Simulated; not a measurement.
# ZnS: a frozen normal mode, part 2 of 2

This session takes ZnS and sets out to freeze in mode 10 at growing amplitude.

DFT PBE, scalar-relativistic, plane waves, PAW.

### Step 7. Point x = 0.050 Å

The input, input.yaml:

```yaml
crystal:
  lattice:
    - [3.8109987816, 0.0, 0.0]
    - [-1.9054993908, 3.3004217586, 0.0]
    - [0.0, 0.0, 6.234]
  atoms:
    - { symbol: Zn, position: [0.3388002647, 0.6666666667, 0.0] }
    - { symbol: Zn, position: [0.6611997353, 0.3333333333, 0.5] }
    - { symbol: S, position: [0.3464532536, 0.6666666667, 0.385] }
    - { symbol: S, position: [0.6535467464, 0.3333333333, 0.885] }
basis:
  ecutwfc: 420
kpoints:
  mp_grid: { grid: [12, 12, 6] }
hamiltonian:
  xc: pbe
scf:
  occupations: { method: gaussian, width: 0.05 }
output:
  forces: true
  stress: true
  eigenvalues: true
```

Launch:

```sh
$ dft run input.yaml --threads 2 --pin off --max-ram 5120MiB --backend cpu --events-out ev --progress --plain --runs-dir out
```

The log of the run, shortened:

```text
[...]
SCF converged after 6 iterations
Free energy (F): -8445.384767 eV
[...]
E sigma→0 (E₀):  -8445.384767 eV
Fermi energy:    7.001667 eV
[...]
--- Forces (eV/Å), atoms counted from 1 ---
  atom   1  Zn    -0.45369611     0.05652852     0.35078301
  atom   2  Zn     0.45369611    -0.05652852     0.35078301
  atom   3  S     -0.53325759     0.06057870    -0.35079016
  atom   4  S      0.53325759    -0.06057870    -0.35079016
[...]
--- Stress (GPa, compression-positive) ---
        3.410499      -1.996233       0.000000
       -1.996233       3.152174      -0.000000
        0.000000      -0.000000       1.084417
  P = ⅓ Tr σ = 2.5490 GPa (25.490 kbar)
--- Band table (eV; the first three rows and the last of 296) ---
  k-point 0: bands = ["-7.3373", "-6.4136", "-0.5472", "-0.4876", "-0.4739", "-0.4410", "-0.3990", "-0.0346", "-0.0238", "0.0520", "0.0540", "0.2133", "0.7043", "4.8793", "5.1410", "5.8025", "5.8699", "5.8901", "8.1133", "8.8667", "12.1065", "12.2008"]
[...]
```

Run time: 10 s. Hardware: 2 threads of Intel Xeon 6975P-C (Granite Rapids), shared host; peak memory 0.67 GiB.

### Step 8. At x = 0.175 Å

The input, input.yaml:

```yaml
crystal:
  lattice:
    - [3.8109987816, 0.0, 0.0]
    - [-1.9054993908, 3.3004217586, 0.0]
    - [0.0, 0.0, 6.234]
  atoms:
    - { symbol: Zn, position: [0.3524675931, 0.6666666667, 0.0] }
    - { symbol: Zn, position: [0.6475324069, 0.3333333333, 0.5] }
    - { symbol: S, position: [0.3792530541, 0.6666666667, 0.385] }
    - { symbol: S, position: [0.6207469459, 0.3333333333, 0.885] }
basis:
  ecutwfc: 420
kpoints:
  mp_grid: { grid: [12, 12, 6] }
hamiltonian:
  xc: pbe
scf:
  occupations: { method: gaussian, width: 0.05 }
output:
  forces: true
  stress: true
  eigenvalues: true
```

Launch:

```sh
$ dft run input.yaml --threads 2 --pin off --max-ram 5120MiB --backend cpu --events-out ev --progress --plain --runs-dir out
```

The log of the run, shortened:

```text
[...]
SCF converged after 6 iterations
Free energy (F): -8444.961200 eV
[...]
E sigma→0 (E₀):  -8444.961200 eV
Fermi energy:    7.012797 eV
[...]
--- Forces (eV/Å), atoms counted from 1 ---
  atom   1  Zn    -1.74069953     0.71646182     0.72377435
  atom   2  Zn     1.74069953    -0.71646182     0.72377435
  atom   3  S     -2.01694082     0.76580207    -0.72378155
  atom   4  S      2.01694082    -0.76580207    -0.72378155
[...]
--- Stress (GPa, compression-positive) ---
        7.895744      -7.587180       0.000000
       -7.587181       4.979389      -0.000000
        0.000000      -0.000000       2.282738
  P = ⅓ Tr σ = 5.0526 GPa (50.526 kbar)
--- Band table (eV; the first three rows and the last of 296) ---
  k-point 0: bands = ["-7.4123", "-6.4948", "-0.7480", "-0.7122", "-0.5450", "-0.5104", "-0.4120", "-0.1888", "-0.1107", "-0.0538", "-0.0379", "0.1324", "0.7352", "4.5837", "5.4657", "5.6146", "5.8957", "5.9150", "8.1106", "8.9486", "12.1320", "12.3155"]
[...]
```

Wall time 9.8 s (2 threads of Intel Xeon 6975P-C (Granite Rapids), shared host); peak memory 0.67 GiB.

### Step 9. x = 0.125 Å

The input, input.yaml:

```yaml
crystal:
  lattice:
    - [3.8109987816, 0.0, 0.0]
    - [-1.9054993908, 3.3004217586, 0.0]
    - [0.0, 0.0, 6.234]
  atoms:
    - { symbol: Zn, position: [0.3470006618, 0.6666666667, 0.0] }
    - { symbol: Zn, position: [0.6529993382, 0.3333333333, 0.5] }
    - { symbol: S, position: [0.3661331339, 0.6666666667, 0.385] }
    - { symbol: S, position: [0.6338668661, 0.3333333333, 0.885] }
basis:
  ecutwfc: 420
kpoints:
  mp_grid: { grid: [12, 12, 6] }
hamiltonian:
  xc: pbe
scf:
  occupations: { method: gaussian, width: 0.05 }
output:
  forces: true
  stress: true
  eigenvalues: true
```

Launch:

```sh
$ dft run input.yaml --threads 2 --pin off --max-ram 5120MiB --backend cpu --events-out ev --progress --plain --runs-dir out
```

The log of the run, shortened:

```text
Warning: RAYON_NUM_THREADS=2 ignored (pool sized by the plan → 2); use --threads N
[...]
[... 4 set-up lines as earlier in the session ...]
[...]
Crystal: 4 atoms, lattice volume = 78.411 Å³
Basis set: ecut = 420 eV, 1521 PW (Γ), exchange–correlation on 54×54×90 points (8 copies of the dense FFT grid, shifted against one another)
Bands: 22, of which v1, the nominal top of the filled ones, is band 18 counted from 1 (17 counted from 0)
[... 2 set-up lines as earlier in the session ...]
k-points: 296 of 864 (time reversal used)
[...]
SCF iter   1: F=—  HF=-8445.191299 eV  |F-HF|=—  |Δ(HF+E_count)|=         —  Δρ=5.83e-4  dr2=2.10e-4  ethr=1.77e-3  ⟨swp⟩=6.0  Hψ=31723  notcnv=0
[...]
SCF iter   6: F=-8445.191387 eV  HF=-8445.191387 eV  |F-HF|=9.36e-8  |Δ(HF+E_count)|=   5.62e-7  Δρ=7.91e-6  dr2=5.90e-8  ethr=2.78e-10  ⟨swp⟩=3.1  Hψ=29774  notcnv=0
[...]
SCF converged after 6 iterations
Free energy (F): -8445.191387 eV
[...]
E sigma→0 (E₀):  -8445.191387 eV
Fermi energy:    7.009571 eV
[...]
--- Forces (eV/Å), atoms counted from 1 ---
  atom   1  Zn    -1.18533963     0.35898007     0.52043533
  atom   2  Zn     1.18533963    -0.35898007     0.52043533
  atom   3  S     -1.38357913     0.38423449    -0.52044279
  atom   4  S      1.38357913    -0.38423449    -0.52044279
[...]
--- Stress (GPa, compression-positive) ---
        5.521771      -5.190705       0.000000
       -5.190706       3.966177      -0.000000
        0.000000      -0.000000       1.627996
  P = ⅓ Tr σ = 3.7053 GPa (37.053 kbar)
--- Band table (eV; the first three rows and the last of 296) ---
[... band rows left out ...]
[...]
```

Run time: 9.8 s. Hardware: 2 threads of Intel Xeon 6975P-C (Granite Rapids), shared host; peak memory 0.68 GiB.

### Step 10. At x = 0.075 Å

The input, input.yaml:

```yaml
crystal:
  lattice:
    - [3.8109987816, 0.0, 0.0]
    - [-1.9054993908, 3.3004217586, 0.0]
    - [0.0, 0.0, 6.234]
  atoms:
    - { symbol: Zn, position: [0.3415337304, 0.6666666667, 0.0] }
    - { symbol: Zn, position: [0.6584662696, 0.3333333333, 0.5] }
    - { symbol: S, position: [0.3530132137, 0.6666666667, 0.385] }
    - { symbol: S, position: [0.6469867863, 0.3333333333, 0.885] }
basis:
  ecutwfc: 420
kpoints:
  mp_grid: { grid: [12, 12, 6] }
hamiltonian:
  xc: pbe
scf:
  occupations: { method: gaussian, width: 0.05 }
output:
  forces: true
  stress: true
  eigenvalues: true
```

Launch:

```sh
$ dft run input.yaml --threads 2 --pin off --max-ram 5120MiB --backend cpu --events-out ev --progress --plain --runs-dir out
```

The log of the run, shortened:

```text
Warning: RAYON_NUM_THREADS=2 ignored (pool sized by the plan → 2); use --threads N
[...]
[... 4 set-up lines as earlier in the session ...]
[...]
Crystal: 4 atoms, lattice volume = 78.411 Å³
Basis set: ecut = 420 eV, 1521 PW (Γ), exchange–correlation on 54×54×90 points (8 copies of the dense FFT grid, shifted against one another)
Bands: 22, of which v1, the nominal top of the filled ones, is band 18 counted from 1 (17 counted from 0)
[... 2 set-up lines as earlier in the session ...]
k-points: 296 of 864 (time reversal used)
[...]
SCF iter   1: F=—  HF=-8445.339059 eV  |F-HF|=—  |Δ(HF+E_count)|=         —  Δρ=5.42e-4  dr2=1.93e-4  ethr=1.77e-3  ⟨swp⟩=5.8  Hψ=31138  notcnv=0
[...]
SCF iter   6: F=-8445.339408 eV  HF=-8445.339408 eV  |F-HF|=6.20e-8  |Δ(HF+E_count)|=   4.94e-7  Δρ=9.46e-6  dr2=6.14e-8  ethr=2.78e-10  ⟨swp⟩=3.0  Hψ=28465  notcnv=0
[...]
SCF converged after 6 iterations
Free energy (F): -8445.339408 eV
[...]
E sigma→0 (E₀):  -8445.339408 eV
Fermi energy:    7.006725 eV
[...]
--- Forces (eV/Å), atoms counted from 1 ---
  atom   1  Zn    -0.68785951     0.12767381     0.39047749
  atom   2  Zn     0.68785951    -0.12767381     0.39047749
  atom   3  S     -0.80711488     0.13678192    -0.39048417
  atom   4  S      0.80711488    -0.13678192    -0.39048417
[...]
--- Stress (GPa, compression-positive) ---
        3.916007      -3.022930       0.000000
       -3.022931       3.339819      -0.000000
        0.000000      -0.000000       1.211322
  P = ⅓ Tr σ = 2.8224 GPa (28.224 kbar)
--- Band table (eV; the first three rows and the last of 296) ---
[... band rows left out ...]
[...]
```

Wall time 10 s (2 threads of Intel Xeon 6975P-C (Granite Rapids), shared host); peak memory 0.68 GiB.

### Step 11. Point x = 0.025 Å

The input, input.yaml:

```yaml
crystal:
  lattice:
    - [3.8109987816, 0.0, 0.0]
    - [-1.9054993908, 3.3004217586, 0.0]
    - [0.0, 0.0, 6.234]
  atoms:
    - { symbol: Zn, position: [0.336066799, 0.6666666667, 0.0] }
    - { symbol: Zn, position: [0.663933201, 0.3333333333, 0.5] }
    - { symbol: S, position: [0.3398932934, 0.6666666667, 0.385] }
    - { symbol: S, position: [0.6601067066, 0.3333333333, 0.885] }
basis:
  ecutwfc: 420
kpoints:
  mp_grid: { grid: [12, 12, 6] }
hamiltonian:
  xc: pbe
scf:
  occupations: { method: gaussian, width: 0.05 }
output:
  forces: true
  stress: true
  eigenvalues: true
```

Launch:

```sh
$ dft run input.yaml --threads 2 --pin off --max-ram 5120MiB --backend cpu --events-out ev --progress --plain --runs-dir out
```

The log of the run, shortened:

```text
[...]
SCF converged after 6 iterations
Free energy (F): -8445.411777 eV
[...]
E sigma→0 (E₀):  -8445.411777 eV
Fermi energy:    6.994181 eV
[...]
--- Forces (eV/Å), atoms counted from 1 ---
  atom   1  Zn    -0.22538326     0.01409987     0.32717664
  atom   2  Zn     0.22538326    -0.01409987     0.32717664
  atom   3  S     -0.26518078     0.01511276    -0.32718368
  atom   4  S      0.26518078    -0.01511276    -0.32718368
[...]
--- Stress (GPa, compression-positive) ---
        3.106339      -0.992400       0.000000
       -0.992400       3.041422      -0.000000
        0.000000      -0.000000       1.009037
  P = ⅓ Tr σ = 2.3856 GPa (23.856 kbar)
--- Band table (eV; the first three rows and the last of 296) ---
  k-point 0: bands = ["-7.3323", "-6.4083", "-0.5210", "-0.4842", "-0.4579", "-0.4344", "-0.4127", "-0.0231", "-0.0185", "0.0593", "0.0601", "0.2187", "0.7016", "4.9434", "5.0746", "5.8308", "5.8669", "5.8749", "8.1135", "8.8603", "12.1214", "12.1689"]
[...]
```

It took 10 s on 2 threads of Intel Xeon 6975P-C (Granite Rapids), shared host; peak memory 0.68 GiB.

### Step 12. The scan collected

Collected from the runs (energy zero: the undisturbed cell):

```tsv
x (Å)	ΔE (meV/cell)	force along the mode (eV/Å)	pressure (GPa)	gap on the mesh (eV)
-0.200	608.3	6.429	5.9	2.18
-0.100	145.6	2.955	3.2	2.21
0.000	0.0	0.000	2.3	2.25
0.025	9.0	-0.718	2.4	2.24
0.050	36.0	-1.445	2.5	2.22
0.075	81.3	-2.187	2.8	2.21
0.125	229.4	-3.755	3.7	2.20
0.150	333.7	-4.596	4.3	2.21
0.175	459.5	-5.484	5.1	2.20
```

Not run, since symmetry makes them alike: 0.200 repeats -0.200, -0.150 repeats 0.150, 0.100 repeats -0.100, -0.050 repeats 0.050. Energy, pressure and gap are the same there.

### Step 13. Summary of results

What follows sums up all 2 parts.

| quantity | value |
| --- | --- |
| harmonic wavenumber of the mode | 300 cm⁻¹ |
| the same from the force at an amplitude of 0.025 Å | 300 cm⁻¹ |

In words: The force at the smallest amplitude gives 300 cm⁻¹ against 300 cm⁻¹ from the phonon run, so the curve is close to a parabola there. The undisturbed cell stays the lowest of the sampled points. The gap on the mesh stays between 2.18 and 2.25 eV.
